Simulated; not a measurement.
# Ag4F3: a closer look at a trial structure, part 2 of 3

This session takes a relaxed cell of Ag4F3 and sets out to see whether it has a gap, which orbitals make up the states near it and how charge is shared, see how the gap depends on the functional and fit an equation of state.

DFT PBE, scalar-relativistic, plane waves, PAW.

## 3. The same geometry with r2SCAN

input.yaml reads:

```yaml
crystal:
  lattice:
    - [5.0162779648, 0.0, 0.0]
    - [0.0, 5.0162779648, 0.0]
    - [0.0, 0.0, 5.0162779648]
  atoms:
    - { symbol: Ag, position: [0.6997143217, 0.6997143217, 0.6997143217] }
    - { symbol: Ag, position: [0.3002856783, 0.3002856783, 0.6997143217] }
    - { symbol: Ag, position: [0.3002856783, 0.6997143217, 0.3002856783] }
    - { symbol: Ag, position: [0.6997143217, 0.3002856783, 0.3002856783] }
    - { symbol: F, position: [0.0, 0.0, 0.5] }
    - { symbol: F, position: [0.5, 0.0, 0.0] }
    - { symbol: F, position: [0.0, 0.5, 0.0] }
basis:
  ecutwfc: 500
kpoints:
  mp_grid: { grid: [8, 8, 8] }
  band_path:
    path:
      - [[0.0, 0.0, 0.0], [0.0, 0.5, 0.0], [0.5, 0.5, 0.0], [0.0, 0.0, 0.0], [0.5, 0.5, 0.5], [0.0, 0.5, 0.0]]
      - [[0.5, 0.5, 0.5], [0.5, 0.5, 0.0]]
    npoints: 14
hamiltonian:
  xc: r2scan
scf:
  occupations: { method: gaussian, width: 0.1 }
  n_extra_bands: 17
output:
  forces: true
  stress: true
  eigenvalues: true
  populations: true
  dos: { projected: true, de: 0.02, nscf_kmesh: { grid: [12, 12, 12] } }
  bader: true
  write_density: true
  write_potential: true
  elf: true
  volumetric_format: npy
```

Started as:

```console
$ dft run input.yaml --threads 1 --pin off --max-ram 2048MiB --backend cpu --events-out ev --progress --plain --runs-dir out
```

The log of the run:

```text
Warning: RAYON_NUM_THREADS=1 ignored (pool sized by the plan → 1); use --threads N
scf.n_extra_bands = 17 over 49 filled bands (N_el = 97.0): the run solves 66 bands
Engine: dft, aarch64-unknown-linux-gnu
Pseudopotentials: kind: paw
Pseudopotential: Ag, paw, valence charge 19, recommended cutoff 500 eV (meta_gga), Ag.paw
Pseudopotential: F, paw, valence charge 7, recommended cutoff 500 eV (meta_gga), F.paw
Functional definition: r2SCAN
  parameter k0 = 0.174
  parameter k1 = 0.065
  parameter a1 = 4.9479
  exchange = r2scan_x(k0 = k0, k1 = k1, a1 = a1)
  correlation = r2scan_c
Crystal: 7 atoms, lattice volume = 126.225 Å³
Basis set: ecut = 500 eV, 3191 PW (Γ), exchange–correlation on 160×160×160 points (64 copies of the dense FFT grid, shifted against one another)
Bands: 66, of which v1, the nominal top of the filled ones, is band 49 counted from 1 (48 counted from 0)
Symmetry: 24 space group operations
Space group: P-43m (ITA 215), of the structure as read, at distance tolerance 5.0e-5 Å
k-points: 35 of 512 (time reversal used)
Non-local potential: Ag, projectors of the file, l = 0: 3, l = 1: 2, l = 2: 2, l = 3: 1
Non-local potential: F, projectors of the file, l = 0: 2, l = 1: 2, l = 2: 1
PAW form: soft (Blöchl's): semilocal exchange-correlation on the pseudo side does not see the compensation charge
PAW frozen core: Ag, regenerated for the run's functional (the file was generated under x = pbe(κ = 0.804, μ = 0.2195149727645171), c = pbe(β = 0.06672455060314922))
PAW frozen core: F, regenerated for the run's functional (the file was generated under x = pbe(κ = 0.804, μ = 0.2195149727645171), c = pbe(β = 0.06672455060314922))
PAW one-centre angular grid: Ag, 590 points (default); XC on 160 Gauss nodes
PAW one-centre angular grid: F, 302 points (default); XC on 160 Gauss nodes
Initial density: superposition of atomic densities (neutral atoms: chi_scale 0, normalization atom), corrected by the library's trained network
Initial wavefunctions: pseudopotential atomic-orbital guess
Functional: x = r2scan, c = r2scan; τ floored in thin density (d = 2e-4 eV/Å³)
SCF iter   1: F=—  HF=-32842.655141 eV  |F-HF|=—  |Δ(HF+E_count)|=         —  Δρ=1.27e-2  dr2=1.93e-1  dr2_τ=8.37e-2  ethr=1.77e-3  ⟨swp⟩=5.5  Hψ=8002  notcnv=0  defer=218
preconditioner: auto → LDOS  [insulator: Δε(μ)=0.179 eV  Ē_g=15.066 eV  σ=0.100 eV  W_gap=0.62  n_scr=32 (ndim 8)  ℏωp=26.6 eV  f_vac=0.143  D(μ)=1.53/eV (n_scr^D=6)  ε∞_Penn≈4.1  β→1.0]
SCF iter   2: F=—  HF=-32842.698413 eV  |F-HF|=—  |Δ(HF+E_count)|=   4.33e-2  Δρ=1.20e-2  dr2=1.48e-1  dr2_τ=8.47e-3  ethr=1.99e-4  ⟨swp⟩=2.5  Hψ=4345  notcnv=0  defer=377
SCF iter   3: F=—  HF=-32842.661190 eV  |F-HF|=—  |Δ(HF+E_count)|=   3.72e-2  Δρ=2.97e-3  dr2=1.26e-2  dr2_τ=5.95e-4  ethr=1.52e-4  ⟨swp⟩=2.0  Hψ=3680  notcnv=0  defer=377
SCF iter   4: F=—  HF=-32842.658389 eV  |F-HF|=—  |Δ(HF+E_count)|=   2.80e-3  Δρ=8.18e-4  dr2=6.57e-4  dr2_τ=4.05e-5  ethr=1.30e-5  ⟨swp⟩=2.0  Hψ=2738  notcnv=0  defer=377
SCF iter   5: F=—  HF=-32842.658442 eV  |F-HF|=—  |Δ(HF+E_count)|=   5.31e-5  Δρ=2.14e-4  dr2=6.05e-5  dr2_τ=6.97e-6  ethr=6.78e-7  ⟨swp⟩=2.0  Hψ=3071  notcnv=0  defer=377
SCF iter   6: F=—  HF=-32842.658383 eV  |F-HF|=—  |Δ(HF+E_count)|=   5.83e-5  Δρ=4.96e-5  dr2=1.75e-6  dr2_τ=1.76e-7  ethr=6.24e-8  ⟨swp⟩=2.0  Hψ=2980  notcnv=0  defer=377
SCF iter   7: F=—  HF=-32842.658389 eV  |F-HF|=—  |Δ(HF+E_count)|=   5.26e-6  Δρ=1.34e-5  dr2=2.05e-7  dr2_τ=2.23e-8  ethr=1.80e-9  ⟨swp⟩=2.0  Hψ=3494  notcnv=0  defer=377
SCF iter   8: F=-32842.658389 eV  HF=-32842.658389 eV  |F-HF|=1.80e-8  |Δ(HF+E_count)|=   2.64e-7  Δρ=3.22e-6  dr2=8.15e-9  dr2_τ=8.64e-10  ethr=1.03e-10  ⟨swp⟩=15.3  Hψ=17838  notcnv=0
SCF 1 converged in 8 iterations: F = -32842.658389 eV  dr2 = 8.15e-9
NSCF: frozen V_eff on 86 k-points
NSCF: frozen V_eff on 84 k-points
SCF converged after 8 iterations
Free energy (F): -32842.658389 eV
Harris-Foulkes:  -32842.658389 eV  (|F-HF|=1.80e-8)
Internal energy: -32842.650572 eV  (E = F + TS)
E sigma→0 (E₀):  -32842.654481 eV
Entropy (-TS):   -0.007817 eV (-1.117 meV/atom)
Fermi energy:    7.748923 eV
--- Per-component energies (eV) ---
  E_band       = -1624.780594
  E_kinetic    = 2731.644318
  E_local      = -13553.077342  (includes V_loc(G=0)·N_el)
  E_nonlocal   = 556.842273
  E_hartree    = 5928.721229
  E_xc         = -942.525922
  E_vxc        = -1386.793860  (∫ρ·V_xc dr)
  E_paw        = -16307.648651  (= ΣΔE_a)
  E_vpaw       = -1931.233939  (= ΣTr[D̂ρ^β])
  E_aug_tail   = 0.003164  (compensation charges beyond the density's cutoff)
  E_vtau       = 100.390364  (kinetic-family band-sum trace: ∫τ·v_τ [+ j·A + Jᵃ·Aᵃ] dr)
  E_ewald      = -11254.478224
  E_core_change = -2.131418  (= ΣΔE_core)
  E_smearing   = -0.007817  (= −TS)
  E_closure    = 0.000000  (closes the sum)
  Σ components = -32842.658389   (vs F -32842.658389, Δ=0.00e0)
--- Forces (eV/Å), atoms counted from 1 ---
  atom   1  Ag     0.03268348     0.03268348     0.03268348
  atom   2  Ag    -0.03268348    -0.03268348     0.03268348
  atom   3  Ag    -0.03268348     0.03268348    -0.03268348
  atom   4  Ag     0.03268348    -0.03268348    -0.03268348
  atom   5  F     -0.00000000     0.00000000     0.00000000
  atom   6  F     -0.00000000     0.00000000    -0.00000000
  atom   7  F     -0.00000000     0.00000000     0.00000000
  max |Σ_I F_I| component: 5.20e-17 eV/Å
--- Stress (GPa, compression-positive) ---
       -3.223099       0.000000       0.000000
        0.000000      -3.223099      -0.000000
       -0.000000       0.000000      -3.223099
  P = ⅓ Tr σ = -3.2231 GPa (-32.231 kbar)
--- Band table (eV; the first three rows and the last of 35) ---
  k-point 0: bands = ["-84.7389", "-84.7305", "-84.7305", "-84.7305", "-47.4998", "-47.4306", "-47.4306", "-47.4306", "-47.3860", "-47.3860", "-47.3648", "-47.3648", "-47.3648", "-47.3525", "-47.3525", "-47.3525", "-15.7116", "-15.6241", "-15.6241", "2.7244", "2.7244", "2.7244", "3.1469", "3.1469", "3.1469", "3.3164", "3.3164", "3.3164", "3.7380", "4.6317", "4.6317", "5.1057", "5.1057", "5.1057", "5.3791", "5.3791", "5.6319", "5.6616", "5.6616", "5.6616", "5.7119", "5.7119", "5.7119", "6.0826", "6.0826", "6.0826", "6.9306", "6.9306", "6.9306", "12.9304", "13.3933", "13.3933", "14.3483", "14.3483", "14.3483", "18.5895", "18.5895", "18.5895", "20.2996", "20.2996", "20.2996", "20.5427", "20.5453", "20.5453", "20.5453", "23.7391"]
  k-point 1: bands = ["-84.7389", "-84.7305", "-84.7305", "-84.7305", "-47.4997", "-47.4306", "-47.4306", "-47.4306", "-47.3858", "-47.3855", "-47.3652", "-47.3649", "-47.3649", "-47.3527", "-47.3523", "-47.3523", "-15.7084", "-15.6269", "-15.6241", "2.6976", "2.7318", "2.7318", "3.1299", "3.1354", "3.1354", "3.2868", "3.3530", "3.3530", "3.7500", "4.6262", "4.6869", "5.0365", "5.0365", "5.1199", "5.3295", "5.3971", "5.5844", "5.6512", "5.6512", "5.7034", "5.7111", "5.7111", "5.7982", "6.1327", "6.1327", "6.1753", "6.8379", "6.9306", "6.9306", "12.2450", "13.2554", "13.5526", "14.3541", "14.3541", "15.4328", "18.1545", "18.1545", "18.2200", "19.9582", "20.2487", "20.2487", "20.2684", "21.2357", "21.2916", "21.2916", "23.2444"]
  k-point 2: bands = ["-84.7388", "-84.7305", "-84.7305", "-84.7305", "-47.4996", "-47.4308", "-47.4308", "-47.4308", "-47.3854", "-47.3843", "-47.3665", "-47.3652", "-47.3652", "-47.3531", "-47.3518", "-47.3518", "-15.6996", "-15.6348", "-15.6241", "2.6295", "2.7480", "2.7480", "3.0915", "3.1161", "3.1161", "3.2344", "3.4443", "3.4443", "3.7781", "4.6253", "4.8270", "4.8692", "4.8692", "5.1022", "5.2613", "5.4536", "5.5691", "5.6425", "5.6425", "5.6811", "5.7047", "5.7047", "5.9159", "6.2330", "6.2330", "6.5366", "6.5990", "6.9299", "6.9299", "11.0392", "13.6870", "13.9664", "14.3699", "14.3699", "16.9205", "17.3917", "17.5040", "17.5040", "19.6098", "20.0020", "20.3190", "20.3190", "21.6170", "22.4996", "22.4996", "22.9578"]
  k-point 34: bands = ["-84.7385", "-84.7306", "-84.7306", "-84.7306", "-47.4994", "-47.4323", "-47.4323", "-47.4323", "-47.3788", "-47.3788", "-47.3699", "-47.3699", "-47.3699", "-47.3506", "-47.3506", "-47.3506", "-15.6514", "-15.6514", "-15.6514", "2.8086", "2.8121", "2.8121", "2.8121", "3.1430", "3.1430", "3.1430", "3.4563", "3.4563", "4.3690", "4.6722", "4.6722", "4.6722", "5.0106", "5.0106", "5.0106", "5.4903", "5.4903", "5.4903", "5.6263", "5.6263", "5.7180", "5.7180", "5.7180", "5.8689", "5.8689", "6.9921", "6.9921", "6.9921", "8.1692", "12.1225", "12.1225", "12.1225", "13.6454", "13.6454", "13.6454", "15.0942", "21.1890", "21.1890", "22.3166", "22.6636", "22.6636", "22.6636", "22.8802", "22.8802", "22.8802", "23.9129"]
--- Löwdin populations: 7 sites ---
  site symbol       q [e]
     0     Ag     18.3954
     1     Ag     18.3954
     2     Ag     18.3954
     3     Ag     18.3954
     4      F      7.6807
     5      F      7.6807
     6      F      7.6807
  spilling = 0.003880 (of n_electrons = 97.000000)
--- Bader charges: 7 sites ---
  site symbol  charge [e]  shift [e]
     0     Ag      0.5548     0.0011
     1     Ag      0.5548     0.0011
     2     Ag      0.5548     0.0011
     3     Ag      0.5548     0.0011
     4      F     -0.7398     0.0014
     5      F     -0.7398     0.0014
     6      F     -0.7398     0.0014
  estimated error of the sums over rays = 3.1e-4 e
```

Wall time 8.8 min (1 thread of Arm Neoverse N1, shared host); peak memory 0.99 GiB.

Per atom:

```tsv
atom	Löwdin electrons	Bader charge (e)	Bader volume (Å³)
Ag1	18.40	+0.55	20.4
Ag2	18.40	+0.55	20.4
Ag3	18.40	+0.55	20.4
Ag4	18.40	+0.55	20.4
F5	7.68	-0.74	14.8
F6	7.68	-0.74	14.8
F7	7.68	-0.74	14.8
```

The Löwdin counts miss 0.38 of the 97 electrons, which the atomic orbitals do not span, so they are no charges.

From bands.tsv, the levels nearest the Fermi level at the path's corners, in eV from the Fermi level:

```
point  band 45  band 46  band 47  band 48  band 49  band 50  band 51  band 52
    Γ    -1.67    -1.67    -0.82    -0.82    -0.82     5.18     5.64     5.64
    X    -1.40    -1.40    -0.82    -0.82    -0.36     1.81     6.65     6.65
    M    -1.42    -1.27    -1.27    -0.96     0.59     3.23     3.23     5.34
    Γ    -1.67    -1.67    -0.82    -0.82    -0.82     5.18     5.64     5.64
    R    -1.88    -0.76    -0.76    -0.76     0.42     4.37     4.37     4.37
    X    -1.40    -1.40    -0.82    -0.82    -0.36     1.81     6.65     6.65
    R    -1.88    -0.76    -0.76    -0.76     0.42     4.37     4.37     4.37
    M    -1.42    -1.27    -1.27    -0.96     0.59     3.23     3.23     5.34
```

States per cell in windows of 1 eV, from dos.tsv and pdos.tsv (zero at the Fermi level):

```csv
from,to,total,Ag 5s,Ag 4d,F 2p
-5,-4,15.13,0.52,4.35,10.19
-4,-3,6.78,0.17,5.93,0.59
-3,-2,19.91,0.18,18.10,1.50
-2,-1,10.52,0.29,8.06,2.03
-1,0,3.70,0.41,2.35,0.86
0,1,1.00,0.60,0.15,0.17
1,2,0.02,0.02,0.00,0.00
2,3,0.74,0.56,0.04,0.04
3,4,1.75,1.22,0.09,0.12
4,5,1.47,0.86,0.05,0.09
5,6,1.64,0.82,0.03,0.08
```

Below -5 eV lie 41 or so more states.

Density in a lattice plane of the grid's cell (edges 5.02 and 5.02 Å, at 0.000 of the third edge), which holds F.

Values in e/Å³, 12 rows by 12 columns:
```
 0.01  0.01  0.02  0.07  0.36  2.28  5.61  2.28  0.36  0.07  0.02  0.01
 0.02  0.02  0.03  0.05  0.13  0.38  0.62  0.38  0.13  0.05  0.03  0.02
 0.08  0.07  0.05  0.06  0.07  0.09  0.11  0.09  0.07  0.06  0.05  0.07
 0.61  0.36  0.13  0.07  0.07  0.06  0.06  0.06  0.07  0.07  0.13  0.36
 5.77  2.28  0.38  0.09  0.06  0.05  0.05  0.05  0.06  0.09  0.38  2.28
13.95  5.61  0.62  0.11  0.06  0.05  0.04  0.05  0.06  0.11  0.62  5.61
 5.77  2.28  0.38  0.09  0.06  0.05  0.05  0.05  0.06  0.09  0.38  2.28
 0.61  0.36  0.13  0.07  0.07  0.06  0.06  0.06  0.07  0.07  0.13  0.36
 0.08  0.07  0.05  0.06  0.07  0.09  0.11  0.09  0.07  0.06  0.05  0.07
 0.02  0.02  0.03  0.05  0.13  0.38  0.62  0.38  0.13  0.05  0.03  0.02
 0.01  0.01  0.02  0.07  0.36  2.28  5.61  2.28  0.36  0.07  0.02  0.01
 0.00  0.01  0.02  0.08  0.61  5.77 13.95  5.77  0.61  0.08  0.02  0.01
```
Columns run along the first of these edges and rows up along the second, over one cell in 12 and 12 even steps from the bottom left corner. Atoms in the plane (fractional): F at (0.00, 0.50), F at (0.50, 0.00).

ELF in the same plane.

Ten even steps from ' ' (0.00) to '@' (0.81):
```
            ::++%%@@@@%%##%%@@@@%%++::          
            ..::**%%@@@@@@@@@@%%**::..          
              ..::++##%%@@%%##++::..            
                  ..--======--..                
::::..                ......                ..::
****==::                                  ::==**
@@@@%%++::                              ::++%%@@
@@@@@@%%++::                          ::++%%@@@@
##%%@@@@##--..                      ..--##@@@@%%
++##@@@@##==..                      ..==##@@@@##
##%%@@@@##--..                      ..--##@@@@%%
@@@@@@%%++::                          ::++%%@@@@
@@@@%%++::                              ::++%%@@
****==::                                  ::==**
::::..                ......                ..::
                  ..--======--..                
              ..::++##%%@@%%##++::..            
            ..::**%%@@@@@@@@@@%%**::..          
            ::++%%@@@@%%##%%@@@@%%++::          
            ::++%%@@@@##++##@@@@%%++::          
```
Columns run along the first of these edges and rows up along the second, over one cell in 24 and 20 even steps from the bottom left corner. Atoms in the plane (fractional): F at (0.00, 0.50), F at (0.50, 0.00).

Both are smooth fields of the valence electrons: close to the nuclei they are not physical.

Maxima of ELF outside the ion cores: 0.82 in the shell around F, 0.6 Å from F.

## 4. Comparison of the levels of theory

```tsv
level	gap (eV)	pressure (GPa)	CPU time	against the first
PBE	0.00	0.0	5.3 min	× 1
r2SCAN	0.00	-3.2	8.8 min	× 1.7
```

All at the geometry relaxed with the first.

[end of part 2 of 3]
